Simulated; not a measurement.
# F2GeH4OSi: Born-Oppenheimer dynamics

What does F2GeH4OSi do in its first 15 fs with a Langevin thermostat, with the temperature set to 700 K?

The runs use an electronic-structure code, Gaussian basis; r2SCAN/6-31G*.

## (1) The geometry

The geometry comes from an earlier relaxation with PBE0-D4 in a triple-zeta def2 set; it is a stationary point, not always the lowest conformer.

SMILES `F[SiH](F)[O][GeH3]`, 9 atoms, charge 0, spin multiplicity 1.

Atoms are counted from 1 here; the program's logs count them from 0.

Bond lengths: F1–Si2 1.586 Å, Si2–F3 1.587 Å, Si2–O4 1.598 Å, Si2–H6 1.465 Å, O4–Ge5 1.788 Å, Ge5–H7 1.531 Å, Ge5–H8 1.534 Å, Ge5–H9 1.533 Å. Angles: F1–Si2–F3 105.6°, F1–Si2–O4 110.9°, F1–Si2–H6 109.2°, F3–Si2–O4 110.8°, F3–Si2–H6 109.2°, O4–Si2–H6 111.0°, Si2–O4–Ge5 139.0°, O4–Ge5–H7 105.3°, O4–Ge5–H8 108.3°, O4–Ge5–H9 106.5°, H7–Ge5–H8 112.2°, H7–Ge5–H9 112.1°, H8–Ge5–H9 112.0°.

Geometry (Å):

```
F     1.6850   -0.9376   -1.3958
Si    1.5574    0.0072   -0.1278
F     1.8417   -0.9213    1.1274
O     0.0967    0.6484   -0.0403
Ge   -1.6026    0.1166    0.1247
H     2.5844    1.0501   -0.1993
H    -2.4007    1.0115   -0.8278
H    -1.6834   -1.3643   -0.2683
H    -1.9900    0.3430    1.5902
```

## (2) Dynamics

in.yaml

```yaml
crystal:
  periodic: [false, false, false]
  atoms:
    - {symbol: F, position_ang: [1.684960, -0.937571, -1.395808]}
    - {symbol: Si, position_ang: [1.557418, 0.007196, -0.127794]}
    - {symbol: F, position_ang: [1.841689, -0.921264, 1.127353]}
    - {symbol: O, position_ang: [0.096722, 0.648420, -0.040294]}
    - {symbol: Ge, position_ang: [-1.602626, 0.116623, 0.124730]}
    - {symbol: H, position_ang: [2.584412, 1.050127, -0.199318]}
    - {symbol: H, position_ang: [-2.400700, 1.011498, -0.827764]}
    - {symbol: H, position_ang: [-1.683353, -1.364266, -0.268333]}
    - {symbol: H, position_ang: [-1.990022, 0.343036, 1.590227]}
basis:
  gaussian: {orbitals: "6-31G*"}
magnetization: {spin_polarized: true, initial_magnetization: 0}
hamiltonian: {xc: {name: r2SCAN}}
md: {timestep: 0.5 fs, n_steps: 30, ensemble: nvt_langevin, temperature: 700, initial_velocities: maxwell_boltzmann, friction: 0.01, seed: 247}
```

Launch:

```bash
$ dft run in.yaml --threads 4 --pin off --events-out ev --progress --plain --max-ram 10444MiB
```

Log (excerpt; [...] marks lines left out):

```text
Functional definition: r2SCAN
  name "r2SCAN"
  cite "Furness, Kaplan, Ning, Perdew & Sun, J. Phys. Chem. Lett. 11, 8208 (2020) doi:10.1021/acs.jpclett.0c02405"
  cite "Furness, Kaplan, Ning, Perdew & Sun, J. Phys. Chem. Lett. 11, 9248 (2020) doi:10.1021/acs.jpclett.0c03077"
  parent r2scan
[...]
1136 factors; their error is unknown
[...]
mean field -71934.09094836 eV, -2643.5290836742 hartree, gradient 8.4e-6 eV, S^2 0.000000; 0 other end points of the search recorded, 0 dependent functions left out
[...]
reference -71934.09096438 eV, -2643.5290842628 hartree; 38, 38 occupied and 69, 69 virtual orbitals, 1136 factors
md step     0: t =     0.00 fs  T =   622.2 K  F+E_penalty+E_count = -71934.09094836 eV  E_kin = 0.723856 eV  (31 SCF iters)
[...]
md step     7: t =     3.50 fs  T =   470.7 K  F+E_penalty+E_count = -71933.98367265 eV  E_kin = 0.547568 eV  (33 SCF iters)
[...]
md step    14: t =     7.00 fs  T =   384.3 K  F+E_penalty+E_count = -71933.87389056 eV  E_kin = 0.447019 eV  (33 SCF iters)
[...]
md step    21: t =    10.50 fs  T =   427.0 K  F+E_penalty+E_count = -71933.82761074 eV  E_kin = 0.496787 eV  (33 SCF iters)
[...]
md step    28: t =    14.00 fs  T =   615.3 K  F+E_penalty+E_count = -71933.89038846 eV  E_kin = 0.715834 eV  (33 SCF iters)
[...]
md step    29: t =    14.50 fs  T =   597.5 K  F+E_penalty+E_count = -71933.89570099 eV  E_kin = 0.695112 eV  (32 SCF iters)
[...]
md step    30: t =    15.00 fs  T =   579.7 K  F+E_penalty+E_count = -71933.89616504 eV  E_kin = 0.674369 eV  (32 SCF iters)
Total energy: -71933.89618125 eV, -2643.5219261149 hartree
Atom 0 at     1.778381    -0.945611    -1.417384 Å, force    -0.243921    -0.078425    -0.970091 eV/Å
Atom 1 at     1.585889     0.017528    -0.183828 Å, force    -0.599771    -0.344577     1.906724 eV/Å
Atom 2 at     1.960709    -0.955640     1.037328 Å, force     0.157646     0.078743     0.050998 eV/Å
Atom 3 at     0.094838     0.577602     0.153340 Å, force     0.166782     0.062760    -0.571423 eV/Å
Atom 4 at    -1.644335     0.144332     0.152990 Å, force    -0.022899    -0.380330    -0.724069 eV/Å
Atom 5 at     2.506827     1.131596    -0.187419 Å, force     0.304797     0.390692    -0.299540 eV/Å
Atom 6 at    -2.377160     0.992215    -0.879475 Å, force     0.052996     0.396158    -0.092205 eV/Å
Atom 7 at    -1.859106    -1.292728    -0.304310 Å, force     0.217423    -0.390339    -0.042071 eV/Å
Atom 8 at    -2.238256     0.291443     1.518100 Å, force    -0.033053     0.265318     0.741677 eV/Å
Dipole moment:    -0.393361     0.220344    -0.072688 e Å
```

It took 4.2 min on 4 threads of Arm Neoverse N1, shared host.

## (3) Frames and traces

One row in 2; energies are counted from the first frame:

```csv
time (fs),T (K),potential (meV),Ge5–H7 (Å)
0.0,622,0.0,1.531
1.0,606,16.9,1.561
2.0,552,51.3,1.584
3.0,478,89.4,1.598
4.0,480,124.6,1.601
5.0,429,156.0,1.596
6.0,402,186.8,1.586
7.0,384,217.1,1.572
8.0,375,237.3,1.551
9.0,363,251.1,1.526
10.0,383,261.5,1.503
11.0,444,262.5,1.488
12.0,439,246.8,1.482
13.0,506,223.1,1.487
14.0,615,200.6,1.503
15.0,580,194.8,1.524
```

Positions (Å) and forces (eV/Å) at 15.0 fs:

```xyz
9

F     1.778   -0.946   -1.417   -0.244   -0.078   -0.970
Si    1.586    0.018   -0.184   -0.600   -0.345    1.907
F     1.961   -0.956    1.037    0.158    0.079    0.051
O     0.095    0.578    0.153    0.167    0.063   -0.571
Ge   -1.644    0.144    0.153   -0.023   -0.380   -0.724
H     2.507    1.132   -0.187    0.305    0.391   -0.300
H    -2.377    0.992   -0.879    0.053    0.396   -0.092
H    -1.859   -1.293   -0.304    0.217   -0.390   -0.042
H    -2.238    0.291    1.518   -0.033    0.265    0.742
```

## (4) Outcome

| quantity | value |
| --- | --- |
| length | 30 steps of 0.5 fs |
| temperature, first and last frame | 622, 580 K |
| temperature, second half | mean 457 K, from 347 to 615 K |
| swing of the potential | 263 meV |
| range of Ge5–H7 | 1.482 to 1.601 Å |

**Reading.** From 622 K at the start the temperature swings between 347 and 622 K: with 9 atoms it has no steady value yet; starting near a minimum, about half of the kinetic energy flows into the potential. The first value differs from the one set because the log counts other degrees of freedom than the draw of velocities did. Ge5–H7 swings most, by 0.12 Å; no bond breaks. A run of 15 fs gives no averages.
